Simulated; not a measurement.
Molecular dynamics of Hg2H11I6N2O2, charge -1

input.yaml

```yaml
accuracy: low
crystal:
  lattice:
    - [5.709881, -4.914607, 0.0]
    - [5.709881, 4.914607, 0.0]
    - [-0.302758, 0.0, 9.222757]
  atoms:
    - { symbol: Hg, position: [0.6136, 0.550376, 0.895502] }
    - { symbol: Hg, position: [0.550376, 0.6136, 0.395502] }
    - { symbol: H, position: [0.037651, 0.772846, 0.829119] }
    - { symbol: H, position: [0.219748, 0.83544, 0.750144] }
    - { symbol: H, position: [0.124667, 0.66022, 0.675473] }
    - { symbol: H, position: [0.011373, 0.880326, 0.661176] }
    - { symbol: H, position: [0.859742, 0.159922, 0.614375] }
    - { symbol: H, position: [0.021041, 0.095248, 0.508275] }
    - { symbol: H, position: [0.772846, 0.037651, 0.329119] }
    - { symbol: H, position: [0.83544, 0.219748, 0.250144] }
    - { symbol: H, position: [0.880326, 0.011373, 0.161176] }
    - { symbol: H, position: [0.159922, 0.859742, 0.114375] }
    - { symbol: H, position: [0.095248, 0.021041, 0.008275] }
    - { symbol: I, position: [0.966089, 0.347691, 0.872253] }
    - { symbol: I, position: [0.539421, 0.931086, 0.863709] }
    - { symbol: I, position: [0.435091, 0.393707, 0.626392] }
    - { symbol: I, position: [0.347691, 0.966089, 0.372253] }
    - { symbol: I, position: [0.931086, 0.539421, 0.363709] }
    - { symbol: I, position: [0.393707, 0.435091, 0.126392] }
    - { symbol: "N", position: [0.096286, 0.78667, 0.728563] }
    - { symbol: "N", position: [0.78667, 0.096286, 0.228563] }
    - { symbol: O, position: [0.907882, 0.059069, 0.54672] }
    - { symbol: O, position: [0.059069, 0.907882, 0.04672] }
total_charge: -1
basis:
  ecutwfc: 500.0
kpoints:
  mp_grid: { grid: [1, 1, 1] }
hamiltonian:
  xc: r2scan
scf:
  occupations: { method: fermi_dirac, width: 0.05 }
  lower_state_search: "off"
md:
  timestep: 0.75
  n_steps: 100
  ensemble: nvt_nose_hoover
  temperature: 1500.0
  initial_velocities: maxwell_boltzmann
  seed: 366182
  nose_hoover: { tau: 100.0, chain_length: 3 }
```

Command:

```bash
$ dft run input.yaml --threads 2 --pin off --max-ram 5120MiB --backend cpu --events-out ev --progress --plain --runs-dir out
```

It starts from an unrelaxed structure (largest force component 1.83 eV/Å).

Output, in part (step lines):

```
md step     0: t =     0.00 fs  T =  1500.0 K  F+E_penalty+E_count = -74908.87578162 eV  E_kin = 4.265580 eV  conserved = -74904.61020166 eV  (10 SCF iters)
md step     1: t =     0.75 fs  T =  1438.2 K  F+E_penalty+E_count = -74908.69405510 eV  E_kin = 4.089825 eV  conserved = -74904.60423235 eV  (9 SCF iters)
md step     2: t =     1.50 fs  T =  1353.4 K  F+E_penalty+E_count = -74908.44796394 eV  E_kin = 3.848600 eV  conserved = -74904.59938723 eV  (9 SCF iters)
md step     3: t =     2.25 fs  T =  1275.0 K  F+E_penalty+E_count = -74908.21973594 eV  E_kin = 3.625601 eV  conserved = -74904.59421898 eV  (8 SCF iters)
md step     4: t =     3.00 fs  T =  1228.1 K  F+E_penalty+E_count = -74908.08537059 eV  E_kin = 3.492258 eV  conserved = -74904.59331392 eV  (8 SCF iters)
md step     5: t =     3.75 fs  T =  1212.1 K  F+E_penalty+E_count = -74908.04853286 eV  E_kin = 3.446817 eV  conserved = -74904.60210165 eV  (6 SCF iters)
md step     6: t =     4.50 fs  T =  1186.3 K  F+E_penalty+E_count = -74907.98311519 eV  E_kin = 3.373455 eV  conserved = -74904.61030040 eV  (5 SCF iters)
md step     7: t =     5.25 fs  T =  1121.0 K  F+E_penalty+E_count = -74907.78805429 eV  E_kin = 3.187861 eV  conserved = -74904.60115636 eV  (6 SCF iters)
[... lines left out ...]
```

The steps, from the saved trajectory:

```csv
time (fs),T (K),potential energy less start (eV),conserved less start (meV/atom)
0,1500,0.000,0.00
2.25,1275,0.656,0.69
4.5,1186,0.893,0.00
6.75,1094,1.183,1.13
9,1353,0.422,0.03
11.25,1326,0.516,0.59
13.5,1339,0.466,-0.04
15.75,1097,1.193,1.39
18,1278,0.648,-0.01
20.25,1244,0.767,0.68
22.5,1284,0.645,0.09
24.75,1087,1.229,0.90
27,1156,1.020,0.05
29.25,1146,1.074,0.77
31.5,1289,0.658,0.08
33.75,1129,1.136,0.67
36,1170,1.011,-0.19
38.25,1068,1.338,0.99
40.5,1215,0.915,0.24
42.75,1179,1.031,0.29
45,1101,1.267,0.41
47.25,1090,1.319,0.64
49.5,1126,1.232,0.74
51.75,1301,0.730,-0.16
54,1113,1.303,0.68
56.25,1064,1.457,0.59
58.5,1114,1.331,0.59
60.75,1242,0.983,0.35
63,1187,1.167,0.63
65.25,1073,1.507,0.42
67.5,988,1.780,0.90
69.75,1166,1.286,0.48
72,1234,1.119,0.38
74.25,1196,1.254,0.42
```

The run went to its last step. The conserved energy stayed within 1.4 meV per atom of its start (net change 0.24 meV per atom), so there is no drift, though single steps change it by up to 21 meV in the whole system, a sign of fast motions only just resolved. The mean temperature of the second half is 24 % below the set value. A run of 0.075 ps of so small a system gives no equilibrium averages. Limits of this set-up: coarse k mesh, no spin, though dangling bonds at a vacancy may carry it, a small cell, in which the defect meets its images, low accuracy level, charged cell in a uniform background, uncorrected.

Mean squared displacements from the first frame to the last, about the centre of mass: Hg 0.02 Å², H 2.49 Å², I 0.15 Å², N 0.45 Å², O 0.53 Å².

Last frame:

```xyz
23
Lattice="5.7099 -4.9146 0.0000 5.7099 4.9146 0.0000 -0.3028 0.0000 9.2228" Properties=species:S:1:pos:R:3
Hg 6.356 -0.238 8.414
Hg 6.466 0.329 3.635
H 4.833 3.675 8.146
H 3.665 4.235 7.133
H 4.622 3.194 6.255
H 3.761 2.611 7.688
H 6.356 -4.371 6.031
H 0.828 -0.716 4.956
H 4.622 -3.737 1.856
H 3.893 -2.697 2.806
H 5.400 -3.006 3.059
H 5.920 2.904 0.729
H 0.405 -0.316 0.693
I 7.131 -2.774 8.344
I 8.137 1.794 7.759
I 4.710 -0.532 5.754
I 7.486 2.837 3.459
I 8.218 -1.493 2.856
I 4.756 0.105 1.196
N 4.274 3.385 7.205
N 4.707 -2.887 2.319
O 5.989 -4.856 5.304
O 5.556 3.838 0.464
```

Time of the run: 31 min on 2 threads of Arm Neoverse N1 (shared host), peak memory 1.2 GiB.
